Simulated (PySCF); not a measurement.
# How the numerical set-up moves the result for LiAt

Aim: see how much the energy and properties of LiAt depend on the numerical set-up.

The runs use PySCF 2.14.0; each script names its method and basis.

5 further runs of the same task are left out: 1 for a known fault of the program, 4 that didn't finish.

### 1 Starting geometry

LiAt: 2 atoms, charge 0, spin multiplicity 1.

Bond lengths: Li1–At2 2.520 Å.

### 2 The base run

Contents of input.py:

```python
from pyscf import gto, dft
from pyscf.geomopt.geometric_solver import optimize

mol = gto.M(
    atom='Li 0 0 0; At 0 0 2.52',
    basis='def2-svpd',
    ecp={'At': 'def2-svpd'},
    charge=0,
    spin=0,
    verbose=4,
)
mf = dft.RKS(mol, xc='pw91')
mf.kernel()
g = mf.nuc_grad_method()
g.grid_response = True
mol_eq = optimize(g.as_scanner(), maxsteps=30)
print('optimised geometry (angstrom)')
print(mol_eq.tostring('raw'))
print('orbital energies (hartree):', mf.mo_energy[..., max(0, mol.nelec[1]-3):mol.nelec[0]+3].round(4))
```

On the command line:

```console
> OMP_NUM_THREADS=1 python input.py
```

The log of this run is left out.

It gives: at the starting geometry E(SCF) = -270.173854 Eh, 10 cycles, optimised bond 2.488 Å in 3 steps; the optimisation lowers the energy by 0.003 eV.

### 3 Def2-tzvp

Run 1 changes basis set: def2-svpd → def2-tzvp.

Changes to input.py since step 2:

```diff
@@ -5,4 +5,4 @@
     atom='Li 0 0 0; At 0 0 2.52',
-    basis='def2-svpd',
-    ecp={'At': 'def2-svpd'},
+    basis='def2-tzvp',
+    ecp={'At': 'def2-tzvp'},
     charge=0,
```

On the command line:

```console
> OMP_NUM_THREADS=1 python input.py
```

What it wrote:

```text
PySCF version 2.14.0

[INPUT] verbose = 4
[INPUT] num. atoms = 2
[INPUT] num. electrons = 28
[INPUT] charge = 0
[INPUT] spin (= nelec alpha-beta = 2S) = 0
[INPUT] symmetry False subgroup None
[INPUT] Mole.unit = angstrom
[INPUT] Symbol           X                Y                Z      unit          X                Y                Z       unit  Magmom
[INPUT]  1 Li     0.000000000000   0.000000000000   0.000000000000 AA    0.000000000000   0.000000000000   0.000000000000 Bohr   0.0
[INPUT]  2 At     0.000000000000   0.000000000000   2.520000000000 AA    0.000000000000   0.000000000000   4.762109833904 Bohr   0.0

nuclear repulsion = 15.7493217535714
number of shells = 24
number of NR pGTOs = 115
number of NR cGTOs = 64
basis = def2-tzvp
ecp = {'At': 'def2-tzvp'}

******** <class 'pyscf.dft.rks.RKS'> ********
method = RKS
initial guess = minao
damping factor = 0
level_shift factor = 0
DIIS = <class 'pyscf.scf.diis.CDIIS'>
diis_start_cycle = 1
diis_space = 8
diis_damp = 0
SCF conv_tol = 1e-09
SCF conv_tol_grad = None
SCF max_cycles = 50
direct_scf = True
direct_scf_tol = 1e-13
XC library pyscf.dft.libxc version 7.0.0
    S. Lehtola, C. Steigemann, M. J.T. Oliveira, and M. A.L. Marques.,  SoftwareX 7, 1–5 (2018)
XC functionals = pw91
    J. P. Perdew. In P. Ziesche and H. Eschrig, editors, Proceedings of the 75. WE-Heraeus-Seminar and 21st Annual International Symposium on Electronic Structure of Solids, 11. Berlin, 1991. Akademie Verlag.
    J. P. Perdew, J. A. Chevary, S. H. Vosko, K. A. Jackson, M. R. Pederson, D. J. Singh, and C. Fiolhais.,  Phys. Rev. B 46, 6671 (1992)
    J. P. Perdew, J. A. Chevary, S. H. Vosko, K. A. Jackson, M. R. Pederson, D. J. Singh, and C. Fiolhais.,  Phys. Rev. B 48, 4978 (1993)
    J. P. Perdew. In P. Ziesche and H. Eschrig, editors, Proceedings of the 75. WE-Heraeus-Seminar and 21st Annual International Symposium on Electronic Structure of Solids, 11. Berlin, 1991. Akademie Verlag.
    J. P. Perdew, J. A. Chevary, S. H. Vosko, K. A. Jackson, M. R. Pederson, D. J. Singh, and C. Fiolhais.,  Phys. Rev. B 46, 6671 (1992)
    J. P. Perdew, J. A. Chevary, S. H. Vosko, K. A. Jackson, M. R. Pederson, D. J. Singh, and C. Fiolhais.,  Phys. Rev. B 48, 4978 (1993)
radial grids:
    Treutler-Ahlrichs [JCP 102, 346 (1995); DOI:10.1063/1.469408] (M4) radial grids

becke partition: Becke, JCP 88, 2547 (1988); DOI:10.1063/1.454033
pruning grids: <function nwchem_prune>
grids dens level: 3
symmetrized grids: False
atomic radii adjust function: <function treutler_atomic_radii_adjust>
small_rho_cutoff = 0
Set gradient conv threshold to 3.16228e-05
Initial guess from minao.
tot grids = 37736
init E= -233.214160431242
  HOMO = -1.0469519063852  LUMO = -0.468091944296649  gap/eV = 15.75158
cycle= 1 E= -268.376068480193  delta_E= -35.2  |g|= 3.13  |ddm|= 12.4
  HOMO = -0.0121698071686717  LUMO = 0.0349939056140594  gap/eV = 1.28339
cycle= 2 E= -264.213443909204  delta_E= 4.16  |g|= 4.43  |ddm|= 10.2
  HOMO = -0.385424369052598  LUMO = -0.0668026840892129  gap/eV = 8.67014
cycle= 3 E= -269.986957045053  delta_E= -5.77  |g|= 0.778  |ddm|= 5.72
  HOMO = -0.175938467945062  LUMO = -0.0681517602815518  gap/eV = 2.93303
cycle= 4 E= -270.036817340857  delta_E= -0.0499  |g|= 0.905  |ddm|= 1.92
  HOMO = -0.156682732641232  LUMO = -0.075432454875088  gap/eV = 2.21093
cycle= 5 E= -270.172742088013  delta_E= -0.136  |g|= 0.172  |ddm|= 0.563
  HOMO = -0.188357655509072  LUMO = -0.0804876186252965  gap/eV = 2.93529
cycle= 6 E= -270.185708875892  delta_E= -0.013  |g|= 0.0153  |ddm|= 0.389
  HOMO = -0.186381214071303  LUMO = -0.086882445650339  gap/eV = 2.70750
cycle= 7 E= -270.185811958999  delta_E= -0.000103  |g|= 0.00555  |ddm|= 0.0463
  HOMO = -0.186280905131803  LUMO = -0.0863251966999083  gap/eV = 2.71993
cycle= 8 E= -270.185824290337  delta_E= -1.23e-05  |g|= 0.000897  |ddm|= 0.00968
  HOMO = -0.186425397359625  LUMO = -0.0863539572826717  gap/eV = 2.72308
cycle= 9 E= -270.185824545328  delta_E= -2.55e-07  |g|= 2.79e-05  |ddm|= 0.00183
  HOMO = -0.186419998426175  LUMO = -0.0863530288005752  gap/eV = 2.72296
cycle= 10 E= -270.185824545547  delta_E= -2.19e-10  |g|= 5.91e-06  |ddm|= 5.79e-05
  HOMO = -0.186421642489879  LUMO = -0.0863532971769976  gap/eV = 2.72300
Extra cycle  E= -270.185824545549  delta_E= -2.05e-12  |g|= 6.57e-06  |ddm|= 1.74e-05
converged SCF energy = -270.185824545549
Create scanner for <class 'pyscf.grad.rks.Gradients'>
Create scanner for <class 'pyscf.dft.rks.RKS'>
input.py

Current date and time:

#|     Arguments passed to driver run_optimizer():      |#
logIni                    <dir>
maxiter                   30
----------------------------------------------------------
Custom engine selected.
Bonds will be generated from interatomic distances less than 1.20 times sum of covalent radii
6 internal coordinates being used (instead of 6 Cartesians)
Internal coordinate system (atoms numbered from 1):
Distance 1-2
Translation-X 1-2
Translation-Y 1-2
Translation-Z 1-2
Rotation-A 1-2
Rotation-B 1-2
Rotation-C 1-2
> ===== Optimization Info: ====
> Job type: Energy minimization
> Maximum number of optimization cycles: 30
> Initial / maximum trust radius (Angstrom): 0.100 / 0.300
> Convergence Criteria:
> Will converge when all 5 criteria are reached:
>  |Delta-E| < 1.00e-06
>  RMS-Grad  < 3.00e-04
>  Max-Grad  < 4.50e-04
>  RMS-Disp  < 1.20e-03
>  Max-Disp  < 1.80e-03
> === End Optimization Info ===

Geometry optimization cycle 1
Cartesian coordinates (Angstrom)
 Atom        New coordinates             dX        dY        dZ
  Li   0.000000   0.000000   0.000000    0.000000  0.000000  0.000000
  At   0.000000   0.000000   2.520000    0.000000  0.000000  0.000000

WARN: Mole.unit (angstrom) is changed to Bohr

New geometry
   1 Li     0.000000000000   0.000000000000   0.000000000000 AA    0.000000000000   0.000000000000   0.000000000000 Bohr
   2 At     0.000000000000   0.000000000000   2.520000000000 AA    0.000000000000   0.000000000000   4.762109833904 Bohr

******** <class 'pyscf.scf.hf.RKS_Scanner'> ********
method = RKS_Scanner
initial guess = minao
damping factor = 0
level_shift factor = 0
DIIS = <class 'pyscf.scf.diis.CDIIS'>
diis_start_cycle = 1
diis_space = 8
diis_damp = 0
SCF conv_tol = 1e-09
SCF conv_tol_grad = None
SCF max_cycles = 50
direct_scf = True
direct_scf_tol = 1e-13
XC library pyscf.dft.libxc version 7.0.0
    S. Lehtola, C. Steigemann, M. J.T. Oliveira, and M. A.L. Marques.,  SoftwareX 7, 1–5 (2018)
XC functionals = pw91
    J. P. Perdew. In P. Ziesche and H. Eschrig, editors, Proceedings of the 75. WE-Heraeus-Seminar and 21st Annual International Symposium on Electronic Structure of Solids, 11. Berlin, 1991. Akademie Verlag.
    J. P. Perdew, J. A. Chevary, S. H. Vosko, K. A. Jackson, M. R. Pederson, D. J. Singh, and C. Fiolhais.,  Phys. Rev. B 46, 6671 (1992)
    J. P. Perdew, J. A. Chevary, S. H. Vosko, K. A. Jackson, M. R. Pederson, D. J. Singh, and C. Fiolhais.,  Phys. Rev. B 48, 4978 (1993)
    J. P. Perdew. In P. Ziesche and H. Eschrig, editors, Proceedings of the 75. WE-Heraeus-Seminar and 21st Annual International Symposium on Electronic Structure of Solids, 11. Berlin, 1991. Akademie Verlag.
    J. P. Perdew, J. A. Chevary, S. H. Vosko, K. A. Jackson, M. R. Pederson, D. J. Singh, and C. Fiolhais.,  Phys. Rev. B 46, 6671 (1992)
    J. P. Perdew, J. A. Chevary, S. H. Vosko, K. A. Jackson, M. R. Pederson, D. J. Singh, and C. Fiolhais.,  Phys. Rev. B 48, 4978 (1993)
radial grids:
    Treutler-Ahlrichs [JCP 102, 346 (1995); DOI:10.1063/1.469408] (M4) radial grids

becke partition: Becke, JCP 88, 2547 (1988); DOI:10.1063/1.454033
pruning grids: <function nwchem_prune>
grids dens level: 3
symmetrized grids: False
atomic radii adjust function: <function treutler_atomic_radii_adjust>
small_rho_cutoff = 0
Set gradient conv threshold to 3.16228e-05
tot grids = 37736
init E= -270.185824545549
  HOMO = -0.186420398624386  LUMO = -0.0863527760310783  gap/eV = 2.72298
cycle= 1 E= -270.185824545543  delta_E= 5.85e-12  |g|= 9.8e-06  |ddm|= 1.6e-05
  HOMO = -0.186421422490153  LUMO = -0.0863534695664718  gap/eV = 2.72299
Extra cycle  E= -270.185824545527  delta_E= 1.63e-11  |g|= 1.47e-05  |ddm|= 1.91e-05
converged SCF energy = -270.185824545527

******** <class 'pyscf.grad.rhf.Gradients_Scanner'> for <class 'pyscf.scf.hf.RKS_Scanner'> ********
unit = Eh/Bohr
grid_response = True
--------------- RKS_Scanner gradients ---------------
         x                y                z
0 Li    -0.0000000000    -0.0000000000    -0.0036924642
1 At     0.0000000000     0.0000000000     0.0036924642
----------------------------------------------
cycle 1: E = -270.185824546  dE = -270.186  norm(grad) = 0.00522193
Step    0 : Gradient = 3.692e-03/3.692e-03 (rms/max) Energy = -270.1858245455
Hessian Eigenvalues: 5.00000e-02 5.00000e-02 5.00000e-02 ... 5.00000e-02 5.00000e-02 5.09765e-02

Geometry optimization cycle 2
Cartesian coordinates (Angstrom)
 Atom        New coordinates             dX        dY        dZ
  Li   0.000000   0.000000   0.019165    0.000000  0.000000  0.019165
  At  -0.000000  -0.000000   2.500835   -0.000000 -0.000000 -0.019165
New geometry
   1 Li     0.000000000000   0.000000000000   0.019165384302 AA    0.000000000000   0.000000000000   0.036217327402 Bohr
   2 At    -0.000000000000  -0.000000000000   2.500834615698 AA   -0.000000000000  -0.000000000000   4.725892506502 Bohr

******** <class 'pyscf.scf.hf.RKS_Scanner'> ********
method = RKS_Scanner
initial guess = minao
damping factor = 0
level_shift factor = 0
DIIS = <class 'pyscf.scf.diis.CDIIS'>
diis_start_cycle = 1
diis_space = 8
diis_damp = 0
SCF conv_tol = 1e-09
SCF conv_tol_grad = None
SCF max_cycles = 50
direct_scf = True
direct_scf_tol = 1e-13
XC library pyscf.dft.libxc version 7.0.0
    S. Lehtola, C. Steigemann, M. J.T. Oliveira, and M. A.L. Marques.,  SoftwareX 7, 1–5 (2018)
XC functionals = pw91
    J. P. Perdew. In P. Ziesche and H. Eschrig, editors, Proceedings of the 75. WE-Heraeus-Seminar and 21st Annual International Symposium on Electronic Structure of Solids, 11. Berlin, 1991. Akademie Verlag.
    J. P. Perdew, J. A. Chevary, S. H. Vosko, K. A. Jackson, M. R. Pederson, D. J. Singh, and C. Fiolhais.,  Phys. Rev. B 46, 6671 (1992)
    J. P. Perdew, J. A. Chevary, S. H. Vosko, K. A. Jackson, M. R. Pederson, D. J. Singh, and C. Fiolhais.,  Phys. Rev. B 48, 4978 (1993)
    J. P. Perdew. In P. Ziesche and H. Eschrig, editors, Proceedings of the 75. WE-Heraeus-Seminar and 21st Annual International Symposium on Electronic Structure of Solids, 11. Berlin, 1991. Akademie Verlag.
    J. P. Perdew, J. A. Chevary, S. H. Vosko, K. A. Jackson, M. R. Pederson, D. J. Singh, and C. Fiolhais.,  Phys. Rev. B 46, 6671 (1992)
    J. P. Perdew, J. A. Chevary, S. H. Vosko, K. A. Jackson, M. R. Pederson, D. J. Singh, and C. Fiolhais.,  Phys. Rev. B 48, 4978 (1993)
radial grids:
    Treutler-Ahlrichs [JCP 102, 346 (1995); DOI:10.1063/1.469408] (M4) radial grids

becke partition: Becke, JCP 88, 2547 (1988); DOI:10.1063/1.454033
pruning grids: <function nwchem_prune>
grids dens level: 3
symmetrized grids: False
atomic radii adjust function: <function treutler_atomic_radii_adjust>
small_rho_cutoff = 0
Set gradient conv threshold to 3.16228e-05
tot grids = 37736
init E= -270.188289955792
  HOMO = -0.186319439203063  LUMO = -0.0841695266500455  gap/eV = 2.77964
cycle= 1 E= -270.18596037038  delta_E= 0.00233  |g|= 0.00226  |ddm|= 0.0235
  HOMO = -0.187811542430723  LUMO = -0.0853602878980695  gap/eV = 2.78784
cycle= 2 E= -270.185960729409  delta_E= -3.59e-07  |g|= 0.00214  |ddm|= 0.00601
  HOMO = -0.187798343705027  LUMO = -0.0852418660836811  gap/eV = 2.79070
cycle= 3 E= -270.185961629049  delta_E= -9e-07  |g|= 0.00101  |ddm|= 0.00283
  HOMO = -0.187720836603636  LUMO = -0.0852559971815356  gap/eV = 2.78821
cycle= 4 E= -270.185961797031  delta_E= -1.68e-07  |g|= 6.25e-05  |ddm|= 0.00088
  HOMO = -0.187730982664009  LUMO = -0.0852590439769259  gap/eV = 2.78840
cycle= 5 E= -270.185961797664  delta_E= -6.33e-10  |g|= 3.55e-05  |ddm|= 0.000157
  HOMO = -0.18772554317903  LUMO = -0.0852587698817064  gap/eV = 2.78826
cycle= 6 E= -270.185961797948  delta_E= -2.84e-10  |g|= 3.81e-06  |ddm|= 6.22e-05
  HOMO = -0.1877259812792  LUMO = -0.085258011529274  gap/eV = 2.78830
Extra cycle  E= -270.185961797939  delta_E= 9.09e-12  |g|= 7.45e-06  |ddm|= 1.56e-05
converged SCF energy = -270.185961797939

******** <class 'pyscf.grad.rhf.Gradients_Scanner'> for <class 'pyscf.scf.hf.RKS_Scanner'> ********
unit = Eh/Bohr
grid_response = True
--------------- RKS_Scanner gradients ---------------
         x                y                z
0 Li     0.0000000000     0.0000000000    -0.0000068096
1 At    -0.0000000000    -0.0000000000     0.0000068096
----------------------------------------------
cycle 2: E = -270.185961798  dE = -0.000137252  norm(grad) = 9.63029e-06
Step    1 : Displace = 1.917e-02/1.917e-02 (rms/max) Trust = 1.000e-01 (=) Grad = 6.810e-06/6.810e-06 (rms/max) E (change) = -270.1859617979 (-1.373e-04) Quality = 1.026
Hessian Eigenvalues: 5.00000e-02 5.00000e-02 5.00000e-02 ... 5.00000e-02 5.00000e-02 5.08825e-02

Geometry optimization cycle 3
Cartesian coordinates (Angstrom)
 Atom        New coordinates             dX        dY        dZ
  Li   0.000000   0.000000   0.019201   -0.000000 -0.000000  0.000035
  At  -0.000000  -0.000000   2.500799    0.000000  0.000000 -0.000035
New geometry
   1 Li     0.000000000000   0.000000000000   0.019200794427 AA    0.000000000000   0.000000000000   0.036284242841 Bohr
   2 At    -0.000000000000  -0.000000000000   2.500799205574 AA   -0.000000000000  -0.000000000000   4.725825591064 Bohr

******** <class 'pyscf.scf.hf.RKS_Scanner'> ********
method = RKS_Scanner
initial guess = minao
damping factor = 0
level_shift factor = 0
DIIS = <class 'pyscf.scf.diis.CDIIS'>
diis_start_cycle = 1
diis_space = 8
diis_damp = 0
SCF conv_tol = 1e-09
SCF conv_tol_grad = None
SCF max_cycles = 50
direct_scf = True
direct_scf_tol = 1e-13
XC library pyscf.dft.libxc version 7.0.0
    S. Lehtola, C. Steigemann, M. J.T. Oliveira, and M. A.L. Marques.,  SoftwareX 7, 1–5 (2018)
XC functionals = pw91
    J. P. Perdew. In P. Ziesche and H. Eschrig, editors, Proceedings of the 75. WE-Heraeus-Seminar and 21st Annual International Symposium on Electronic Structure of Solids, 11. Berlin, 1991. Akademie Verlag.
    J. P. Perdew, J. A. Chevary, S. H. Vosko, K. A. Jackson, M. R. Pederson, D. J. Singh, and C. Fiolhais.,  Phys. Rev. B 46, 6671 (1992)
    J. P. Perdew, J. A. Chevary, S. H. Vosko, K. A. Jackson, M. R. Pederson, D. J. Singh, and C. Fiolhais.,  Phys. Rev. B 48, 4978 (1993)
    J. P. Perdew. In P. Ziesche and H. Eschrig, editors, Proceedings of the 75. WE-Heraeus-Seminar and 21st Annual International Symposium on Electronic Structure of Solids, 11. Berlin, 1991. Akademie Verlag.
    J. P. Perdew, J. A. Chevary, S. H. Vosko, K. A. Jackson, M. R. Pederson, D. J. Singh, and C. Fiolhais.,  Phys. Rev. B 46, 6671 (1992)
    J. P. Perdew, J. A. Chevary, S. H. Vosko, K. A. Jackson, M. R. Pederson, D. J. Singh, and C. Fiolhais.,  Phys. Rev. B 48, 4978 (1993)
radial grids:
    Treutler-Ahlrichs [JCP 102, 346 (1995); DOI:10.1063/1.469408] (M4) radial grids

becke partition: Becke, JCP 88, 2547 (1988); DOI:10.1063/1.454033
pruning grids: <function nwchem_prune>
grids dens level: 3
symmetrized grids: False
atomic radii adjust function: <function treutler_atomic_radii_adjust>
small_rho_cutoff = 0
Set gradient conv threshold to 3.16228e-05
tot grids = 37736
init E= -270.185966024229
  HOMO = -0.187724752986543  LUMO = -0.08525487931536  gap/eV = 2.78835
cycle= 1 E= -270.185961798868  delta_E= 4.23e-06  |g|= 1.35e-05  |ddm|= 4.39e-05
  HOMO = -0.187729381783511  LUMO = -0.0852557786595316  gap/eV = 2.78845
cycle= 2 E= -270.185961798801  delta_E= 6.63e-11  |g|= 2.25e-05  |ddm|= 3.67e-05
  HOMO = -0.187726031585476  LUMO = -0.0852574447181462  gap/eV = 2.78831
Extra cycle  E= -270.18596179859  delta_E= 2.11e-10  |g|= 3.93e-05  |ddm|= 6.24e-05
converged SCF energy = -270.18596179859

******** <class 'pyscf.grad.rhf.Gradients_Scanner'> for <class 'pyscf.scf.hf.RKS_Scanner'> ********
unit = Eh/Bohr
grid_response = True
--------------- RKS_Scanner gradients ---------------
         x                y                z
0 Li    -0.0000000000    -0.0000000000     0.0000006136
1 At     0.0000000000     0.0000000000    -0.0000006136
----------------------------------------------
cycle 3: E = -270.185961799  dE = -6.51028e-10  norm(grad) = 8.67791e-07
Step    2 : Displace = 3.541e-05/3.541e-05 (rms/max) Trust = 1.414e-01 (+) Grad = 6.136e-07/6.136e-07 (rms/max) E (change) = -270.1859617986 (-6.510e-10) Quality = 1.429
Hessian Eigenvalues: 5.00000e-02 5.00000e-02 5.00000e-02 ... 5.00000e-02 5.00000e-02 5.08825e-02
Converged! =D

    #| If this code has benefited your research, please support us by citing: |#
    #| Wang, L.-P.; Song, C.C. (2016) "Geometry optimization made simple with |#
    #| translation and rotation coordinates", J. Chem, Phys. 144, 214108.     |#
    #|                                     |#
optimised geometry (angstrom)
Li          0.00000000        0.00000000        0.01920079
At         -0.00000000       -0.00000000        2.50079921
orbital energies (hartree): [-0.2144 -0.1864 -0.1864 -0.0864 -0.0166 -0.0166]
```

It took 12 s on 1 thread of Arm Neoverse V1, shared host; peak memory 0.39 GiB.

Result: at the starting geometry E(SCF) = -270.185825 Eh, 10 cycles, optimised bond 2.482 Å in 3 steps; the optimisation lowers the energy by 0.004 eV.

Along the way:

```csv
step,energy from step 1 (hartree)
1,0.000000
2,-0.000137
3,-0.000137
```

The bond:

```csv
bond,before (Å),after (Å),change (Å)
Li1–At2,2.520,2.482,-0.038
```

[end of part 1 of 3]
